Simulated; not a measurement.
**CH3Ge+ (singlet): one geometry, many settings**

Aim: run CH3Ge+ (singlet) at one geometry under a spread of methods and options, and see what each costs and gives.

Computed with an electronic-structure code, Gaussian basis. Level: the settings change from run to run.

16 further runs of the same task are left out: 4 that didn't finish, 12 set aside as unsound or not needed.

**1. The geometry**

The geometry is a PBE0/def2-TZVP stationary point (not a proven minimum) of the parent state, kept for this charge and spin. No spin-orbit coupling is included. The filled d shell of Ge may be among the frozen orbitals whatever the setting's name suggests; the logs give the count.

5 atoms, charge 1, spin multiplicity 1.

Atoms are counted from 1 here; the program's logs count them from 0.

Bond lengths: Ge1–C2 1.885 Å, Ge1–H3 1.585 Å, C2–H4 1.090 Å, C2–H5 1.087 Å. Angles: C2–Ge1–H3 99.2°, Ge1–C2–H4 120.5°, Ge1–C2–H5 123.1°, H4–C2–H5 113.6°.

**2. CCSD(T) on UHF/def2-SVP**

Contents of in.yaml:

```yaml
crystal:
  periodic: [false, false, false]
  atoms:
    - {symbol: Ge, position_ang: [-0.010779, 0.032151, 0.310414]}
    - {symbol: C, position_ang: [0.050474, -0.062529, -1.571171]}
    - {symbol: H, position_ang: [0.350811, -1.472587, 0.652420]}
    - {symbol: H, position_ang: [-0.400886, -0.903724, -2.097076]}
    - {symbol: H, position_ang: [0.225451, 0.804390, -2.203997]}
basis:
  gaussian: {orbitals: def2-SVP}
total_charge: 1
magnetization: {spin_polarized: true, initial_magnetization: 0}
correlation: {method: ccsd_t, electrons: valence}
output: {forces: true}
```

Started as:

```sh
dft run in.yaml --threads 1 --pin off --events-out ev --progress --plain --max-ram 2393MiB
```

Log, shortened:

```text
Functional definition: HF
  name "HF"
  cite "Fock, Z. Phys. 61, 126 (1930) doi:10.1007/BF01340294"
  parent pbe
[...]
619 factors; integrals over basis functions are off by at most 1.3e-3 eV
[...]
mean field -57533.53393900 eV, -2114.3183746284 hartree, gradient 2.4e-6 eV, S^2 0.911212; 9 other end points of the search recorded, 0 dependent functions left out
determinant -57533.53393900 eV, -2114.3183746284 hartree, with singles and doubles -57542.44503806 eV, -2114.6458514784 hartree
determinant -57532.21701826 eV, -2114.2699786836 hartree, with singles and doubles -57541.51748775 eV, -2114.6117646336 hartree
determinant -57530.90591844 eV, -2114.2217966541 hartree, with singles and doubles -57540.45374765 eV, -2114.5726729059 hartree
determinant -57532.67483441 eV, -2114.2868031168 hartree, with singles and doubles -57542.38525923 eV, -2114.6436546472 hartree
10 core orbitals not correlated: weight in the atoms' cores, before any rotation towards them, 1.000 or more for the frozen orbitals, at most 0.000 for the correlated occupied ones
reference -57533.53393900 eV, -2114.3183746284 hartree; 10, 10 occupied and 41, 41 virtual orbitals, 619 factors
second order -8.26961632 eV of doubles, -0.00000000 eV of singles
cycle   1  -8.91015478 eV  change    9.4e-4 eV  update   6.8e-3
[...]
cycle  17  -8.93176005 eV  change    1.6e-6 eV  update   7.1e-7
perturbative correction -0.28658604 eV, -0.0105318429 hartree
[...]
Total energy: -57542.75228510 eV, -2114.6571425991 hartree
Atom 0 at    -0.010779     0.032151     0.310414 Å, force    -0.386860    -1.245113    -0.206873 eV/Å
Atom 1 at     0.050474    -0.062529    -1.571171 Å, force     0.373194     0.722248     0.030431 eV/Å
Atom 2 at     0.350811    -1.472587     0.652420 Å, force     0.313821     0.579057     0.497524 eV/Å
Atom 3 at    -0.400886    -0.903724    -2.097076 Å, force    -0.692398    -0.324111     0.032090 eV/Å
Atom 4 at     0.225451     0.804390    -2.203997 Å, force     0.392243     0.267919    -0.353172 eV/Å
Dipole moment:     0.045825    -0.020218    -0.223871 e Å
```

Wall time 55 s (1 thread of Arm Neoverse N1, shared host); peak memory 0.28 GiB.

From the report: ⟨S²⟩ of the determinant 0.911 (pure singlet: 0.00); correlation -9.2183 eV; T1 0.033; largest double amplitude 0.07. The determinant is far from a pure spin state, so its energy mixes those of several spin states (harmless only where they are near-degenerate, as at dissociation).

**3. BCCD/cc-pVDZ**

Changes to in.yaml since step 2:

```diff
@@ -9,6 +9,7 @@
 basis:
-  gaussian: {orbitals: def2-SVP}
+  gaussian: {orbitals: cc-pVDZ}
 total_charge: 1
-magnetization: {spin_polarized: true, initial_magnetization: 0}
-correlation: {method: ccsd_t, electrons: valence}
+magnetization: {spin_polarized: false}
+hamiltonian: {xc: {name: PBE0}}
+correlation: {method: bccd, electrons: valence}
 output: {forces: true}
```

The command is unchanged.

Log, shortened:

```text
Functional definition: PBE0
  name "PBE0"
  cite "Adamo & Barone, J. Chem. Phys. 110, 6158 (1999) doi:10.1063/1.478522"
  cite "Perdew, Burke & Ernzerhof, Phys. Rev. Lett. 77, 3865 (1996) doi:10.1103/PhysRevLett.77.3865"
  parent pbe
[...]
589 factors; integrals over basis functions are off by at most 1.1e-3 eV
[...]
mean field -57583.14560094 eV, -2116.1415695764 hartree, gradient 2.0e-6 eV, S^2 0.000000; 1 other end points of the search recorded, 0 dependent functions left out; unrestricted orbitals would lower it
[...]
unrestricted determinant -57540.72195497 eV, -2114.5825293431 hartree, S^2 0.9058
10 core orbitals not correlated: weight in the atoms' cores, before any rotation towards them, 1.000 or more for the frozen orbitals, at most 0.000 for the correlated occupied ones
reference -57539.33090670 eV, -2114.5314092620 hartree; 10, 10 occupied and 36, 36 virtual orbitals, 589 factors
second order -6.51472315 eV of doubles, -0.38178889 eV of singles
cycle   1  -6.86855275 eV  change    9.0e-3 eV  update   1.5e-1
[...]
cycle  15  -7.40204357 eV  change    6.4e-6 eV  update   3.3e-6
WARN: the results are in doubt because among natural orbitals full CI differs from the method by -0.099 eV
[...]
Total energy: -57546.73295027 eV, -2114.8034293458 hartree
Atom 0 at    -0.010779     0.032151     0.310414 Å, force    -0.817915    -1.085394    -0.081251 eV/Å
Atom 1 at     0.050474    -0.062529    -1.571171 Å, force     0.833074     0.504298     0.173138 eV/Å
Atom 2 at     0.350811    -1.472587     0.652420 Å, force     0.596351     0.513301     0.410258 eV/Å
Atom 3 at    -0.400886    -0.903724    -2.097076 Å, force    -1.069905    -0.233982    -0.030847 eV/Å
Atom 4 at     0.225451     0.804390    -2.203997 Å, force     0.458396     0.301777    -0.471298 eV/Å
Dipole moment:     0.089187    -0.027961    -0.283914 e Å
In doubt: among natural orbitals full CI differs from the method by -0.099 eV
```

Wall time 12 s (1 thread of Arm Neoverse N1, shared host).

From the report: correlation -7.4020 eV; largest double amplitude 0.20. The program marks this result as in doubt; its last lines say why.

**4. CCSD on RHF/cc-pVDZ**

Changes to in.yaml since step 3:

```diff
@@ -12,4 +12,4 @@
 magnetization: {spin_polarized: false}
-hamiltonian: {xc: {name: PBE0}}
-correlation: {method: bccd, electrons: valence}
-output: {forces: true}
+correlation: {method: ccsd, electrons: all}
+accuracy: high
+scf: {lower_state_search: light}
```

The command is unchanged.

Log, shortened:

```text
Functional definition: HF
  name "HF"
  cite "Fock, Z. Phys. 61, 126 (1930) doi:10.1007/BF01340294"
  parent pbe
[...]
1222 factors; integrals over basis functions are off by at most 4.4e-9 eV
[...]
mean field -57539.90177650 eV, -2114.5523883402 hartree, gradient 4.4e-8 eV, S^2 0.000000; 2 other end points of the search recorded, 0 dependent functions left out; unrestricted orbitals would lower it
reference -57539.90177650 eV, -2114.5523883402 hartree; 20, 20 occupied and 36, 36 virtual orbitals, 1222 factors
second order -6.02415809 eV of doubles, -0.00000000 eV of singles
cycle   1  -6.60661939 eV  change   -5.8e-1 eV  update   1.3e-1
[...]
cycle  27  -7.20199272 eV  change   -3.5e-9 eV  update   4.4e-9
WARN: the results are in doubt because among natural orbitals full CI differs from the method by -0.104 eV
Total energy: -57547.10376922 eV, -2114.8170566908 hartree
In doubt: among natural orbitals full CI differs from the method by -0.104 eV
```

Run time: 16 s. Hardware: 1 thread of Arm Neoverse N1, shared host.

From the report: correlation -7.2020 eV; T1 0.040; largest double amplitude 0.21. Mind the lines of doubt at the end of the log.

**5. CCSD(T) on RHF/def2-SVPD**

Changes to in.yaml since step 4:

```diff
@@ -9,7 +9,5 @@
 basis:
-  gaussian: {orbitals: cc-pVDZ}
+  gaussian: {orbitals: def2-SVPD}
 total_charge: 1
 magnetization: {spin_polarized: false}
-correlation: {method: ccsd, electrons: all}
-accuracy: high
-scf: {lower_state_search: light}
+correlation: {method: ccsd_t, electrons: valence, diis_vectors: 4}
```

The command is unchanged.

Log, shortened:

```text
Functional definition: HF
  name "HF"
  cite "Fock, Z. Phys. 61, 126 (1930) doi:10.1007/BF01340294"
  parent pbe
[...]
808 factors; integrals over basis functions are off by at most 1.2e-3 eV
[...]
mean field -57532.74079220 eV, -2114.2892270208 hartree, gradient 2.4e-6 eV, S^2 0.000000; 2 other end points of the search recorded, 0 dependent functions left out; unrestricted orbitals would lower it
10 core orbitals not correlated: weight in the atoms' cores, before any rotation towards them, 1.000 or more for the frozen orbitals, at most 0.000 for the correlated occupied ones
reference -57532.74079220 eV, -2114.2892270208 hartree; 10, 10 occupied and 62, 62 virtual orbitals, 808 factors
second order -9.07171064 eV of doubles, -0.00000000 eV of singles
cycle   1  -9.27060513 eV  change   -2.0e-1 eV  update   1.4e-1
[...]
cycle  16  -9.95100560 eV  change   -9.4e-7 eV  update   8.6e-6
perturbative correction -0.48091837 eV, -0.0176734240 hartree
Total energy: -57543.17271617 eV, -2114.6725931558 hartree
```

Wall time 9.5 s (1 thread of Arm Neoverse N1, shared host).

From the report: correlation -10.4319 eV; T1 0.056; largest double amplitude 0.21.

**6. CISD/6-31G**

Changes to in.yaml since step 5:

```diff
@@ -9,5 +9,5 @@
 basis:
-  gaussian: {orbitals: def2-SVPD}
+  gaussian: {orbitals: 6-31G}
 total_charge: 1
-magnetization: {spin_polarized: false}
-correlation: {method: ccsd_t, electrons: valence, diis_vectors: 4}
+correlation: {active_space: {ras: {orbitals: [20, 0, 24], electrons: 40, max_holes: 2, max_particles: 2}, fixed_orbitals: true}}
+output: {forces: true}
```

The command is unchanged.

Log, shortened:

```text
Functional definition: HF
  name "HF"
  cite "Fock, Z. Phys. 61, 126 (1930) doi:10.1007/BF01340294"
  parent pbe
[...]
473 factors; integrals over basis functions are off by at most 4.8e-4 eV
[...]
mean field -57530.98512958 eV, -2114.2247076099 hartree, gradient 2.6e-6 eV, S^2 0.000000; 2 other end points of the search recorded, 0 dependent functions left out
reference -57530.98512958 eV, -2114.2247076099 hartree; 20, 20 occupied and 24, 24 virtual orbitals, 473 factors
state -57539.56482526 eV, -2114.5400056106 hartree
[...]
Total energy: -57539.56482526 eV, -2114.5400056106 hartree
Atom 0 at    -0.010779     0.032151     0.310414 Å, force    -1.000667    -0.955767     0.148133 eV/Å
Atom 1 at     0.050474    -0.062529    -1.571171 Å, force     0.819724     0.474231    -0.485319 eV/Å
Atom 2 at     0.350811    -1.472587     0.652420 Å, force     0.740214     0.421985     0.411055 eV/Å
Atom 3 at    -0.400886    -0.903724    -2.097076 Å, force    -1.020332     0.121642     0.149339 eV/Å
Atom 4 at     0.225451     0.804390    -2.203997 Å, force     0.461061    -0.062091    -0.223209 eV/Å
Dipole moment:     0.138709    -0.043707    -0.350804 e Å
```

It took 79 s on 1 thread of Arm Neoverse N1, shared host; peak memory 0.38 GiB.

From the report: 336,241 determinants.

**7. All runs side by side**

 † marks a result that the program doubts.

```csv
level,correlated,functions,energy (eV),time
CCSD(T) on UHF/def2-SVP,valence,61,-57542.7523,55 s
BCCD/cc-pVDZ (on PBE0 orbitals) †,valence,56,-57546.7330,12 s
CCSD on RHF/cc-pVDZ †,all,56,-57547.1038,16 s
CCSD(T) on RHF/def2-SVPD,valence,82,-57543.1727,9.5 s
CISD/6-31G,all,44,-57539.5648,79 s
```

**8. Outcome**

| quantity | value |
| --- | --- |
| runs | 5 |
| quickest | CCSD(T) on RHF/def2-SVPD, 9.5 s |
| slowest | CISD/6-31G, 79 s |

**Reading.** Total energies in different bases, with other cores or another treatment of relativity can't be set against each other. CISD/6-31G took 8 times as long as CCSD(T) on RHF/def2-SVPD; the jobs differ in more than the method.
